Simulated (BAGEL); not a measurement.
# GeS (germanium sulfide): a chain of runs

Aim: a geometry optimisation (RI-MP2/pcseg-0), then a single-point energy (RI-MP2/pcseg-0) of GeS (germanium sulfide). 

Program for the calculation: BAGEL 1.2.2.

3 further runs of the same task are left out: 3 set aside as unsound or not needed.

**The experiment to reproduce.**

From Huber and Herzberg, Constants of Diatomic Molecules, for the gas: bond length 2.01209 Å.

The runs below are set against these values where they give the same quantity.

### 1 Starting point

GeS has 2 atoms, charge 0, and is taken as a singlet. SMILES: `[S+]#[Ge-]`. The bond length is the measured one. The run starts from this shape.

Bond lengths: S1–Ge2 2.012 Å.

### 2 A geometry optimisation at RI-MP2/pcseg-0 (density fitting with svp-jkfit, cc-pvdz-ri for correlation) (run 1)

File calc.json:

```json
{ "bagel": [

{
  "title": "molecule",
  "basis": "pcseg-0.json",
  "df_basis": "svp-jkfit",
  "angstrom": true,
  "geometry": [
    { "atom": "S", "xyz": [    0.000000,    0.000000,    0.000000 ] },
    { "atom": "Ge", "xyz": [    0.000000,    0.000000,    2.012086 ] }
  ]
},
{
  "title": "optimize",
  "opttype": "energy",
  "maxiter": 40,
  "method": [
    {
      "title": "mp2",
      "ncore": 14,
      "aux_basis": "cc-pvdz-ri"
    }
  ]
}

]}
```

The basis set pcseg-0 is read from a file made from the Basis Set Exchange's data (not shown).

Started as:

```
BAGEL_NUM_THREADS=1 BAGEL calc.json > calc.out
```

What it wrote:

```text
* using 1 threads per process

  ===============================================================
  ===============================================================

  *** Geometry ***

  { "atom" : "S", "xyz" : [      0.000000,      0.000000,      0.000000 ] },
  { "atom" : "Ge", "xyz" : [      0.000000,      0.000000,      3.802291 ] },

  Number of auxiliary basis functions:      394

  Since a DF basis is specified, we compute 2- and 3-index integrals:
    o Being stored without compression. Storage requirement is 0.004 GB

  Number of basis functions:       35
  Number of electrons      :       48

    * METHOD: MOLECULE                             0.08

    o Connectivitiy analysis
       bond:       0     1     bond length    3.8023 bohr
      Nonredundant internal coordinate generated (dim = 1)
    * Use approximate Hessian for optimization

  *** RHF ***

  === Nuclear Repulsion ===
   134.6556418876

      * DIIS with orbital gradients will be used.

  === RHF iteration (pcseg-0.json) ===
      0      -2469.68552551          0.01800025           0.02
      1      -2469.69263244          0.02095584           0.02
      2      -2469.77515899          0.00074085           0.02
      3      -2469.77533350          0.00010387           0.02
      4      -2469.77533918          0.00002009           0.02
      5      -2469.77533938          0.00000646           0.02
      6      -2469.77533941          0.00000230           0.02
      7      -2469.77533941          0.00000027           0.02
      8      -2469.77533941          0.00000005           0.02
      9      -2469.77533941          0.00000001           0.02
     10      -2469.77533941          0.00000000           0.02
    * SCF iteration converged.

    * Permanent dipole moment:
           (    0.000000,    -0.000000,    -1.320659) a.u.

  === DF-MP2 calculation ===

    * freezing 14 orbitals
  Number of auxiliary basis functions:      190

  Since a DF basis is specified, we compute 2- and 3-index integrals:
    o Being stored without compression. Storage requirement is 0.002 GB

  Number of basis functions:       35
  Number of electrons      :       48

      MP2 correlation energy:   -0.1139473930

    * Permanent dipole moment: MP2 unrelaxed
           (    0.000000,    -0.000000,    -1.126849) a.u.

  === Z-vector iteration ===

      0     0.00123375463327           0.00
      1     0.00039259595223           0.00
      2     0.00013417073503           0.00
      3     0.00002904416299           0.00
      4     0.00000329997048           0.00
      5     0.00000037319748           0.00
      6     0.00000003875548           0.00
      7     0.00000000379220           0.00

    * Permanent dipole moment: MP2 relaxed
           (    0.000000,    -0.000000,    -0.674866) a.u.

  * Nuclear energy gradient

    o Atom   0
        x          0.0000000000
        y         -0.0000000000
        z          0.0617470020
    o Atom   1
        x         -0.0000000000
        y          0.0000000000
        z         -0.0617470024

  === Convergence status ===

                         Maximum     Tolerance   Converged?
  * Gradient            0.061747      0.000010           No
  * Displacement        0.039940      0.000040           No
  * Energy change   -2469.889287      0.000001           No

  *** Geometry optimization started ***
     iter         energy               grad rms       time

      1      -2469.88928681          0.03564965        0.86
      2      -2469.89329426          0.02262595        0.82
      3      -2469.89642300          0.00443024        0.82
      4      -2469.89656935          0.00065718        0.80
      5      -2469.89657279          0.00002254        0.75
      6      -2469.89657279          0.00000010        0.75

  *** Geometry ***

  { "atom" : "S", "xyz" : [      0.000000,      0.000000,     -0.171263 ] },
  { "atom" : "Ge", "xyz" : [      0.000000,      0.000000,      3.887923 ] },

    * METHOD: OPTIMIZE                             4.79

  ===============================================================
```

Wall time 5.1 s (1 thread of Arm Neoverse V2, shared host); peak memory 0.2 GiB.

Step by step:

| step | energy from the first frame kept (eV) | largest force (eV/Å) |
| --- | --- | --- |
| 0 | 0.0000 | 3.1752 |
| 1 | -0.1090 | 2.0152 |
| 2 | -0.1942 | 0.3946 |
| 3 | -0.1982 | 0.0585 |
| 4 | -0.1983 | 0.0020 |
| 5 | -0.1983 | 0.0000 |

After the run. Bond lengths: S1–Ge2 2.148 Å.

### 3 A single-point energy at RI-MP2/pcseg-0 (density fitting with svp-jkfit) (run 2)

File input.json:

```json
{ "bagel" : [

{
  "title" : "molecule",
  "basis" : "pcseg-0.json",
  "df_basis" : "svp-jkfit",
  "angstrom" : "true",
  "geometry" : [
    { "atom" : "S", "xyz" : [    0.000000,    0.000000,   -0.090628 ] },
    { "atom" : "Ge", "xyz" : [    0.000000,    0.000000,    2.057400 ] }
  ]
},
{ "title" : "hf" },
{ "title" : "mp2", "ncore" : 14 }

]}
```

The basis set pcseg-0 is read from a file made from the Basis Set Exchange's data (not shown).

Started as:

```
BAGEL_NUM_THREADS=1 BAGEL input.json > input.out
```

What it wrote:

```text
* using 1 threads per process

  ===============================================================
  ===============================================================

  *** Geometry ***

  { "atom" : "S", "xyz" : [      0.000000,      0.000000,     -0.171262 ] },
  { "atom" : "Ge", "xyz" : [      0.000000,      0.000000,      3.887923 ] },

  Number of auxiliary basis functions:      394

  Since a DF basis is specified, we compute 2- and 3-index integrals:
    o Being stored without compression. Storage requirement is 0.004 GB

  Number of basis functions:       35
  Number of electrons      :       48

    * METHOD: MOLECULE                             0.08

  *** RHF ***

  === Nuclear Repulsion ===
   126.1337058283

      * DIIS with orbital gradients will be used.

  === RHF iteration (pcseg-0.json) ===
      0      -2469.65564539          0.02024336           0.02
      1      -2469.60304445          0.03095617           0.02
      2      -2469.77507816          0.00143411           0.02
      3      -2469.77561635          0.00015250           0.02
      4      -2469.77563081          0.00006646           0.02
      5      -2469.77563239          0.00002779           0.02
      6      -2469.77563284          0.00000623           0.02
      7      -2469.77563287          0.00000040           0.02
      8      -2469.77563287          0.00000009           0.02
      9      -2469.77563287          0.00000001           0.02
    * SCF iteration converged.

    * Permanent dipole moment:
           (    0.000000,     0.000000,    -1.555208) a.u.

    * METHOD: HF                                   0.25

  *** RHF ***

  === Nuclear Repulsion ===
   126.1337058283

      * DIIS with orbital gradients will be used.

  === RHF iteration (pcseg-0.json) ===
      0      -2469.77563287          0.00000000           0.02
    * SCF iteration converged.

    * Permanent dipole moment:
           (    0.000000,     0.000000,    -1.555208) a.u.

  === DF-MP2 calculation ===

    * freezing 14 orbitals
    * 3-index integral transformation done
    * assembly done

      MP2 correlation energy:   -0.1209212409      0.00

      MP2 total energy:       -2469.8965541152

    * METHOD: MP2                                  0.04

  ===============================================================
```

Run time: 0.54 s. Hardware: 1 thread of Arm Neoverse V2, shared host; peak memory 0.2 GiB.

### 4 What came out

```
                                                           quantity           value
                     run 1, RI-MP2/pcseg-0: total energy at the end  -2469.89657 Eh
                                 run 1, RI-MP2/pcseg-0: bond length         2.148 Å
                                run 2, RI-MP2/pcseg-0: total energy  -2469.89655 Eh
run 2, RI-MP2/pcseg-0: correlation energy (14 core orbitals frozen)      -120.9 mEh
```

**Reading.** The optimisation (run 1, RI-MP2/pcseg-0) took 6 steps and changed the energy by -0.198 eV. At RI-MP2/pcseg-0: The measured bond length is 2.012 Å (Huber and Herzberg, Constants of Diatomic Molecules); the computed value is 0.136 Å (7 %) too high.
